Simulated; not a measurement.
# C₂H₁₂BGaOSi₂: a spread of methods and bases

How do the results and run time of C₂H₁₂BGaOSi₂ respond when the settings are drawn wide?

Method: the settings change from run to run; program: unnamed code, Gaussian basis.

## 1. The relaxed structure

An earlier PBE0-D4 in a triple-zeta def2 set relaxation fixed the geometry.

SMILES `C[C@@H]([SiH3])B[Si@@H](O)[GaH2]`, 19 atoms, charge 0, spin multiplicity 1.

Atoms are counted from 1 here; the program's logs count them from 0.

Bond lengths: C1–C2 1.528 Å, C1–H8 1.093 Å, C1–H9 1.092 Å, C1–H10 1.093 Å, C2–Si3 1.894 Å, C2–B4 1.546 Å, C2–H11 1.099 Å, Si3–H12 1.482 Å, Si3–H13 1.518 Å, Si3–H14 1.484 Å, B4–Si5 1.985 Å, B4–H15 1.203 Å, Si5–O6 1.663 Å, Si5–Ga7 2.438 Å, Si5–H16 1.496 Å, O6–H17 0.957 Å, Ga7–H18 1.574 Å, Ga7–H19 1.579 Å. Angles: C2–C1–H8 112.3°, C2–C1–H9 110.5°, C2–C1–H10 111.5°, H8–C1–H9 107.9°, H8–C1–H10 107.3°, H9–C1–H10 107.1°, C1–C2–Si3 112.0°, C1–C2–B4 119.5°, C1–C2–H11 112.1°, Si3–C2–B4 98.7°, Si3–C2–H11 101.1°, B4–C2–H11 111.1°, C2–Si3–H12 112.3°, C2–Si3–H13 111.7°, C2–Si3–H14 111.0°, H12–Si3–H13 104.7°, H12–Si3–H14 111.2°, H13–Si3–H14 105.6° and more.

## 2. B2PLYP/def2-mTZVPP

Set apart from the defaults: charge -1, multiplicity 2.

Input file in.yaml:

```yaml
crystal:
  periodic: [false, false, false]
  atoms:
    - {symbol: C, position_ang: [0.023326, -2.099198, -0.013464]}
    - {symbol: C, position_ang: [1.025451, -1.025044, 0.408212]}
    - {symbol: Si, position_ang: [1.700286, -0.063012, -1.077651]}
    - {symbol: B, position_ang: [0.545328, 0.170237, 1.262784]}
    - {symbol: Si, position_ang: [-1.318875, 0.846924, 1.177535]}
    - {symbol: O, position_ang: [-1.550995, 2.113481, 2.230009]}
    - {symbol: Ga, position_ang: [-1.261237, 1.418628, -1.191390]}
    - {symbol: H, position_ang: [0.461148, -2.830426, -0.697311]}
    - {symbol: H, position_ang: [-0.349760, -2.638386, 0.860345]}
    - {symbol: H, position_ang: [-0.843479, -1.661987, -0.516407]}
    - {symbol: H, position_ang: [1.948974, -1.458624, 0.816974]}
    - {symbol: H, position_ang: [3.014277, 0.561326, -0.794807]}
    - {symbol: H, position_ang: [0.796557, 1.096908, -1.453030]}
    - {symbol: H, position_ang: [1.764809, -0.924506, -2.284020]}
    - {symbol: H, position_ang: [1.383917, 0.874395, 1.760693]}
    - {symbol: H, position_ang: [-2.371563, -0.196276, 1.379721]}
    - {symbol: H, position_ang: [-2.328071, 2.654913, 2.090135]}
    - {symbol: H, position_ang: [-1.056215, 2.884817, -1.726167]}
    - {symbol: H, position_ang: [-1.583878, 0.275830, -2.232173]}
basis:
  gaussian: {orbitals: def2-mTZVPP}
total_charge: -1
magnetization: {spin_polarized: true, initial_magnetization: 1}
hamiltonian: {xc: {name: B2PLYP}}
```

Started as:

```
$ dft run in.yaml --threads 2 --pin off --events-out ev --progress --plain --max-ram 22528MiB --backend cpu
```

What it wrote:

```text
Functional definition: B2PLYP
  name "B2PLYP"
  cite "Grimme, J. Chem. Phys. 124, 034108 (2006) doi:10.1063/1.2148954"
  cite "Becke, Phys. Rev. A 38, 3098 (1988) doi:10.1103/PhysRevA.38.3098"
  cite "Lee, Yang & Parr, Phys. Rev. B 37, 785 (1988) doi:10.1103/PhysRevB.37.785"
  parameter a = 0.53
  parameter c = 0.27
  exchange = (1 - a)*b88_x + a*exact_x
  correlation = (1 - c)*lyp_c + c*(mp2_os + mp2_ss)
2159 factors; integrals over basis functions are off by at most 1.4e-3 eV
mean field evaluation 1: about -73091.0819 eV, gradient 3.6e1 eV
mean field evaluation 2: about -73091.1052 eV, gradient 3.6e1 eV
mean field evaluation 4: about -73096.7547 eV, gradient 3.9e0 eV
mean field evaluation 8: about -73096.8662 eV, gradient 5.0e-1 eV
mean field evaluation 16: about -73096.8688 eV, gradient 7.3e-3 eV
mean field evaluation 32: about -73096.6376 eV, gradient 1.2e0 eV
mean field -73096.86884422 eV, -2686.2603831879 hartree, gradient 5.5e-6 eV, S^2 0.764907; 3 other end points of the search recorded, 0 dependent functions left out
23 core orbitals not correlated: weight in the atoms' cores, before any rotation towards them, 1.000 or more for the frozen orbitals, at most 0.000 for the correlated occupied ones
reference -73096.86907747 eV, -2686.2603917596 hartree; 26, 25 occupied and 182, 183 virtual orbitals, 2159 factors
second order -34.95296583 eV of doubles, -0.00000000 eV of singles
Total energy: -73106.30637824 eV, -2686.6072061662 hartree
```

Wall time 38 s (2 threads of AMD EPYC 7R13, shared host); peak memory 1.2 GiB.

⟨S²⟩ 0.765.

## 3. revPBE/def2-mTZVPP

in.yaml: that of step 2 with these lines changed.

```diff
@@ -24,4 +24,3 @@
   gaussian: {orbitals: def2-mTZVPP}
-total_charge: -1
-magnetization: {spin_polarized: true, initial_magnetization: 1}
-hamiltonian: {xc: {name: B2PLYP}}
+hamiltonian: {xc: {name: revPBE}}
+output: {forces: true}
```

Same command.

What it wrote, cut to the lines that bear on the results:

```text
Functional definition: revPBE
  name "revPBE"
  cite "Zhang & Yang, Phys. Rev. Lett. 80, 890 (1998) doi:10.1103/PhysRevLett.80.890"
  cite "Perdew, Burke & Ernzerhof, Phys. Rev. Lett. 77, 3865 (1996) doi:10.1103/PhysRevLett.77.3865"
[...]
2252 factors; their error is unknown
[...]
mean field -73119.50263060 eV, -2687.0921594954 hartree, gradient 2.0e-5 eV, S^2 0.000000; 0 other end points of the search recorded, 0 dependent functions left out
[...]
reference -73119.50270544 eV, -2687.0921622459 hartree; 48, 48 occupied and 183, 183 virtual orbitals, 2252 factors
Total energy: -73119.50270544 eV, -2687.0921622459 hartree
Atom 0 at     0.023326    -2.099198    -0.013464 Å, force    -0.082198    -0.171809    -0.068313 eV/Å
Atom 1 at     1.025451    -1.025044     0.408212 Å, force     0.026710    -0.065428     0.139358 eV/Å
[...]
Atom 9 at    -0.843479    -1.661987    -0.516407 Å, force    -0.210913     0.057984    -0.113250 eV/Å
Atom 10 at     1.948974    -1.458624     0.816974 Å, force     0.243756    -0.136365     0.129229 eV/Å
Atom 11 at     3.014277     0.561326    -0.794807 Å, force     0.177948     0.080845     0.020774 eV/Å
Atom 12 at     0.796557     1.096908    -1.453030 Å, force    -0.058506     0.116382    -0.074760 eV/Å
Atom 13 at     1.764809    -0.924506    -2.284020 Å, force     0.024920    -0.099012    -0.175292 eV/Å
Atom 14 at     1.383917     0.874395     1.760693 Å, force     0.109725     0.109059     0.101040 eV/Å
Atom 15 at    -2.371563    -0.196276     1.379721 Å, force    -0.149685    -0.127558     0.019390 eV/Å
Atom 16 at    -2.328071     2.654913     2.090135 Å, force    -0.483567     0.356954    -0.069014 eV/Å
Atom 17 at    -1.056215     2.884817    -1.726167 Å, force     0.016339     0.153398    -0.058984 eV/Å
Atom 18 at    -1.583878     0.275830    -2.232173 Å, force    -0.051609    -0.091004    -0.120899 eV/Å
Dipole moment:     0.097154    -0.272639    -0.069434 e Å
```

Run time: 6 s. Hardware: 2 threads of AMD EPYC 7R13, shared host; peak memory 0.45 GiB.

Largest force 0.845 eV/Å, dipole 1.43 D.

## 4. RPBE/def2-mTZVPP

Options: unrestricted orbitals, a grid of angular degree 47, a point charge of 0.50 e beside it, high accuracy.

in.yaml: that of step 3 with these lines changed.

```diff
@@ -23,4 +23,6 @@
 basis:
-  gaussian: {orbitals: def2-mTZVPP}
-hamiltonian: {xc: {name: revPBE}}
+  gaussian: {orbitals: def2-mTZVPP, final_grid: {core_spheres: 20, valence_spheres: 16, degree: 47}, point_charges: [{charge: 0.50, position_ang: [7.657, -0.689, 0.089]}]}
+magnetization: {spin_polarized: true, initial_magnetization: 0}
+hamiltonian: {xc: {name: RPBE}}
+accuracy: high
 output: {forces: true}
```

The command is unchanged.

What it wrote:

```text
Functional definition: RPBE
  name "RPBE"
  cite "Hammer, Hansen & Nørskov, Phys. Rev. B 59, 7413 (1999) doi:10.1103/PhysRevB.59.7413"
  cite "Perdew, Burke & Ernzerhof, Phys. Rev. Lett. 77, 3865 (1996) doi:10.1103/PhysRevLett.77.3865"
  parameter kappa = 0.804
  parameter beta = 0.06672455060314922
  exchange = rpbe_x(kappa = kappa, mu = beta*pi^2/3)
  correlation = pbe_c(beta = beta)
5004 factors; integrals over basis functions are off by at most 5.1e-8 eV
mean field evaluation 1: about -73105.2708 eV, gradient 6.9e1 eV
mean field evaluation 2: about -72968.7040 eV, gradient 1.6e2 eV
mean field evaluation 4: about -73122.3187 eV, gradient 1.7e1 eV
mean field evaluation 8: about -73124.6317 eV, gradient 3.9e-1 eV
mean field evaluation 16: about -73124.6239 eV, gradient 1.6e-4 eV
mean field -73124.62392123 eV, -2687.2803634549 hartree, gradient 4.1e-8 eV, S^2 0.000000; 0 other end points of the search recorded, 0 dependent functions left out
the calculation of the forces begins
reference -73124.62392694 eV, -2687.2803636646 hartree; 48, 48 occupied and 183, 183 virtual orbitals, 5004 factors
Total energy: -73124.62392694 eV, -2687.2803636646 hartree
Atom 0 at     0.023326    -2.099198    -0.013464 Å, force    -0.107762    -0.208612    -0.087984 eV/Å
Atom 1 at     1.025451    -1.025044     0.408212 Å, force     0.109641    -0.079374     0.100167 eV/Å
Atom 2 at     1.700286    -0.063012    -1.077651 Å, force    -0.000443     0.131097    -0.238960 eV/Å
Atom 3 at     0.545328     0.170237     1.262784 Å, force    -0.090314     0.199644     0.198092 eV/Å
Atom 4 at    -1.318875     0.846924     1.177535 Å, force     0.007513    -0.512937    -0.257882 eV/Å
Atom 5 at    -1.550995     2.113481     2.230009 Å, force     0.365110     0.368438     0.665043 eV/Å
Atom 6 at    -1.261237     1.418628    -1.191390 Å, force    -0.164092     0.104446    -0.116359 eV/Å
Atom 7 at     0.461148    -2.830426    -0.697311 Å, force     0.095582    -0.228446    -0.180123 eV/Å
Atom 8 at    -0.349760    -2.638386     0.860345 Å, force    -0.102303    -0.150843     0.232607 eV/Å
Atom 9 at    -0.843479    -1.661987    -0.516407 Å, force    -0.205380     0.050502    -0.109670 eV/Å
Atom 10 at     1.948974    -1.458624     0.816974 Å, force     0.244185    -0.162361     0.156057 eV/Å
Atom 11 at     3.014277     0.561326    -0.794807 Å, force     0.243367     0.084541     0.027766 eV/Å
Atom 12 at     0.796557     1.096908    -1.453030 Å, force     0.032770     0.091611    -0.076315 eV/Å
Atom 13 at     1.764809    -0.924506    -2.284020 Å, force     0.070247    -0.101963    -0.187565 eV/Å
Atom 14 at     1.383917     0.874395     1.760693 Å, force     0.133028     0.119293     0.104859 eV/Å
Atom 15 at    -2.371563    -0.196276     1.379721 Å, force    -0.134724    -0.134092     0.003824 eV/Å
Atom 16 at    -2.328071     2.654913     2.090135 Å, force    -0.500417     0.371703    -0.059319 eV/Å
Atom 17 at    -1.056215     2.884817    -1.726167 Å, force     0.034028     0.160336    -0.054503 eV/Å
Atom 18 at    -1.583878     0.275830    -2.232173 Å, force    -0.035322    -0.110370    -0.121931 eV/Å
Dipole moment:    -0.074052    -0.242136    -0.069769 e Å
```

Wall time 38 s (2 threads of AMD EPYC 7R13, shared host); peak memory 1.7 GiB.

Largest force 0.843 eV/Å, dipole 1.26 D, ⟨S²⟩ 0.000.

## 5. B2GP-PLYP/aug-cc-pVDZ

This run has coordinates scaled by 0.96, a point charge of 0.50 e beside it.

Input file in.yaml:

```yaml
crystal:
  periodic: [false, false, false]
  atoms:
    - {symbol: C, position_ang: [0.022393, -2.015230, -0.012925]}
    - {symbol: C, position_ang: [0.984433, -0.984042, 0.391884]}
    - {symbol: Si, position_ang: [1.632275, -0.060491, -1.034545]}
    - {symbol: B, position_ang: [0.523515, 0.163427, 1.212272]}
    - {symbol: Si, position_ang: [-1.266120, 0.813047, 1.130434]}
    - {symbol: O, position_ang: [-1.488955, 2.028942, 2.140809]}
    - {symbol: Ga, position_ang: [-1.210787, 1.361883, -1.143734]}
    - {symbol: H, position_ang: [0.442702, -2.717209, -0.669419]}
    - {symbol: H, position_ang: [-0.335770, -2.532851, 0.825931]}
    - {symbol: H, position_ang: [-0.809740, -1.595508, -0.495750]}
    - {symbol: H, position_ang: [1.871015, -1.400279, 0.784295]}
    - {symbol: H, position_ang: [2.893706, 0.538873, -0.763014]}
    - {symbol: H, position_ang: [0.764695, 1.053032, -1.394909]}
    - {symbol: H, position_ang: [1.694216, -0.887526, -2.192659]}
    - {symbol: H, position_ang: [1.328560, 0.839420, 1.690265]}
    - {symbol: H, position_ang: [-2.276700, -0.188425, 1.324533]}
    - {symbol: H, position_ang: [-2.234948, 2.548716, 2.006530]}
    - {symbol: H, position_ang: [-1.013967, 2.769424, -1.657120]}
    - {symbol: H, position_ang: [-1.520522, 0.264797, -2.142886]}
basis:
  gaussian: {orbitals: aug-cc-pVDZ, point_charges: [{charge: 0.50, position_ang: [7.250, 0.590, 0.432]}]}
hamiltonian: {xc: {name: B2GP-PLYP}}
output: {forces: true}
```

Started as:

```
$ dft run in.yaml --threads 2 --pin off --events-out ev --progress --plain --max-ram 22528MiB --backend cuda --devices 0, --max-vram 18GiB
```

What it wrote, cut to the lines that bear on the results:

```text
Functional definition: B2GP-PLYP
  name "B2GP-PLYP"
  cite "Karton, Tarnopolsky, Lamère, Schatz & Martin, J. Phys. Chem. A 112, 12868 (2008) doi:10.1021/jp801805p"
  cite "Becke, Phys. Rev. A 38, 3098 (1988) doi:10.1103/PhysRevA.38.3098"
  cite "Lee, Yang & Parr, Phys. Rev. B 37, 785 (1988) doi:10.1103/PhysRevB.37.785"
[...]
2893 factors; integrals over basis functions are off by at most 6.7e-4 eV
[...]
mean field -73083.71073994 eV, -2685.7768317744 hartree, gradient 4.4e-6 eV, S^2 0.000000; 0 other end points of the search recorded, 0 dependent functions left out
23 core orbitals not correlated: weight in the atoms' cores, before any rotation towards them, 1.000 or more for the frozen orbitals, at most 0.000 for the correlated occupied ones
reference -73083.71097737 eV, -2685.7768405000 hartree; 25, 25 occupied and 242, 242 virtual orbitals, 2893 factors
[...]
Atom 9 at    -0.809740    -1.595508    -0.495750 Å, force    -1.527308     0.664612    -0.879045 eV/Å
Atom 10 at     1.871015    -1.400279     0.784295 Å, force     1.572876    -0.740564     0.715153 eV/Å
Atom 11 at     2.893706     0.538873    -0.763014 Å, force     1.267272     0.588749     0.259897 eV/Å
Atom 12 at     0.764695     1.053032    -1.394909 Å, force    -0.442763     0.824057    -0.312316 eV/Å
Atom 13 at     1.694216    -0.887526    -2.192659 Å, force     0.104558    -0.765446    -1.091902 eV/Å
Atom 14 at     1.328560     0.839420     1.690265 Å, force     0.982133     0.864815     0.590199 eV/Å
Atom 15 at    -2.276700    -0.188425     1.324533 Å, force    -0.867683    -0.930816     0.133007 eV/Å
Atom 16 at    -2.234948     2.548716     2.006530 Å, force    -1.945700     1.547367    -0.144112 eV/Å
Atom 17 at    -1.013967     2.769424    -1.657120 Å, force     0.108444     0.890596    -0.327841 eV/Å
Atom 18 at    -1.520522     0.264797    -2.142886 Å, force    -0.185921    -0.667514    -0.620136 eV/Å
Dipole moment:    -0.062805    -0.260032    -0.039261 e Å
```

Wall time 12 s (1 × H100 (card shared with other runs) with 2 threads of AMD EPYC 7R13, shared host); peak host memory 2.3 GiB.

Largest force 3.386 eV/Å, dipole 1.30 D.

## 6. revPBE0/aug-cc-pVTZ

Options: unrestricted orbitals, D3(BJ) with three-body dispersion, high accuracy.

Input file in.yaml:

```yaml
crystal:
  periodic: [false, false, false]
  atoms:
    - {symbol: C, position_ang: [0.023326, -2.099198, -0.013464]}
    - {symbol: C, position_ang: [1.025451, -1.025044, 0.408212]}
    - {symbol: Si, position_ang: [1.700286, -0.063012, -1.077651]}
    - {symbol: B, position_ang: [0.545328, 0.170237, 1.262784]}
    - {symbol: Si, position_ang: [-1.318875, 0.846924, 1.177535]}
    - {symbol: O, position_ang: [-1.550995, 2.113481, 2.230009]}
    - {symbol: Ga, position_ang: [-1.261237, 1.418628, -1.191390]}
    - {symbol: H, position_ang: [0.461148, -2.830426, -0.697311]}
    - {symbol: H, position_ang: [-0.349760, -2.638386, 0.860345]}
    - {symbol: H, position_ang: [-0.843479, -1.661987, -0.516407]}
    - {symbol: H, position_ang: [1.948974, -1.458624, 0.816974]}
    - {symbol: H, position_ang: [3.014277, 0.561326, -0.794807]}
    - {symbol: H, position_ang: [0.796557, 1.096908, -1.453030]}
    - {symbol: H, position_ang: [1.764809, -0.924506, -2.284020]}
    - {symbol: H, position_ang: [1.383917, 0.874395, 1.760693]}
    - {symbol: H, position_ang: [-2.371563, -0.196276, 1.379721]}
    - {symbol: H, position_ang: [-2.328071, 2.654913, 2.090135]}
    - {symbol: H, position_ang: [-1.056215, 2.884817, -1.726167]}
    - {symbol: H, position_ang: [-1.583878, 0.275830, -2.232173]}
basis:
  gaussian: {orbitals: aug-cc-pVTZ}
magnetization: {spin_polarized: true, initial_magnetization: 0}
hamiltonian: {xc: {name: revPBE0}, dispersion: d3bjatm}
accuracy: high
```

Same command.

What it wrote, cut to the lines that bear on the results:

```text
Functional definition: revPBE0
  name "revPBE0"
  cite "Zhang & Yang, Phys. Rev. Lett. 80, 890 (1998) doi:10.1103/PhysRevLett.80.890"
  cite "Adamo & Barone, J. Chem. Phys. 110, 6158 (1999) doi:10.1063/1.478522"
  cite "Perdew, Burke & Ernzerhof, Phys. Rev. Lett. 77, 3865 (1996) doi:10.1103/PhysRevLett.77.3865"
[...]
9225 factors; integrals over basis functions are off by at most 5.4e-9 eV
[...]
mean field -73121.13034826 eV, -2687.1519770162 hartree, gradient 5.7e-8 eV, S^2 0.000000; 0 other end points of the search recorded, 0 dependent functions left out
reference -73121.13035954 eV, -2687.1519774310 hartree; 48, 48 occupied and 571, 571 virtual orbitals, 9225 factors
Total energy: -73122.30042936 eV, -2687.1949767037 hartree
```

Wall time 26 s (1 × H100 (card shared with other runs) with 2 threads of AMD EPYC 7R13, shared host); peak host memory 2.7 GiB.

⟨S²⟩ 0.000.

## 7. r2SCANh/aug-pcseg-2

Set apart from the defaults: coordinates scaled by 1.05, D3(BJ) with three-body dispersion.

Input file in.yaml:

```yaml
crystal:
  periodic: [false, false, false]
  atoms:
    - {symbol: C, position_ang: [0.024492, -2.204158, -0.014137]}
    - {symbol: C, position_ang: [1.076723, -1.076296, 0.428623]}
    - {symbol: Si, position_ang: [1.785300, -0.066162, -1.131533]}
    - {symbol: B, position_ang: [0.572595, 0.178748, 1.325923]}
    - {symbol: Si, position_ang: [-1.384819, 0.889270, 1.236412]}
    - {symbol: O, position_ang: [-1.628545, 2.219155, 2.341510]}
    - {symbol: Ga, position_ang: [-1.324299, 1.489559, -1.250959]}
    - {symbol: H, position_ang: [0.484205, -2.971947, -0.732177]}
    - {symbol: H, position_ang: [-0.367248, -2.770306, 0.903362]}
    - {symbol: H, position_ang: [-0.885653, -1.745086, -0.542227]}
    - {symbol: H, position_ang: [2.046423, -1.531556, 0.857822]}
    - {symbol: H, position_ang: [3.164991, 0.589392, -0.834547]}
    - {symbol: H, position_ang: [0.836385, 1.151754, -1.525682]}
    - {symbol: H, position_ang: [1.853049, -0.970731, -2.398221]}
    - {symbol: H, position_ang: [1.453113, 0.918115, 1.848728]}
    - {symbol: H, position_ang: [-2.490141, -0.206089, 1.448708]}
    - {symbol: H, position_ang: [-2.444475, 2.787658, 2.194642]}
    - {symbol: H, position_ang: [-1.109026, 3.029058, -1.812475]}
    - {symbol: H, position_ang: [-1.663071, 0.289622, -2.343782]}
basis:
  gaussian: {orbitals: aug-pcseg-2}
hamiltonian: {xc: {name: r2SCANh}, dispersion: d3bjatm}
```

Same command.

What it wrote, cut to the lines that bear on the results:

```text
Functional definition: r2SCANh
  name "r2SCANh"
  cite "Bursch, Neugebauer, Ehlert & Grimme, J. Chem. Phys. 156, 134105 (2022) doi:10.1063/5.0086040"
  cite "Furness, Kaplan, Ning, Perdew & Sun, J. Phys. Chem. Lett. 11, 8208 (2020) doi:10.1021/acs.jpclett.0c02405"
  cite "Furness, Kaplan, Ning, Perdew & Sun, J. Phys. Chem. Lett. 11, 9248 (2020) doi:10.1021/acs.jpclett.0c03077"
  parent r2scan
[...]
2650 factors; their error is unknown
[...]
mean field -73124.02822933 eV, -2687.2584721813 hartree, gradient 4.8e-5 eV, S^2 0.000000; 0 other end points of the search recorded, 0 dependent functions left out
reference -73124.02826001 eV, -2687.2584733090 hartree; 48, 48 occupied and 571, 571 virtual orbitals, 2650 factors
Total energy: -73124.20715671 eV, -2687.2650476411 hartree
```

Wall time 6.5 s (1 × H100 (card shared with other runs) with 2 threads of AMD EPYC 7R13, shared host); peak host memory 1.2 GiB.

(Part 1 of 2 ends here.)
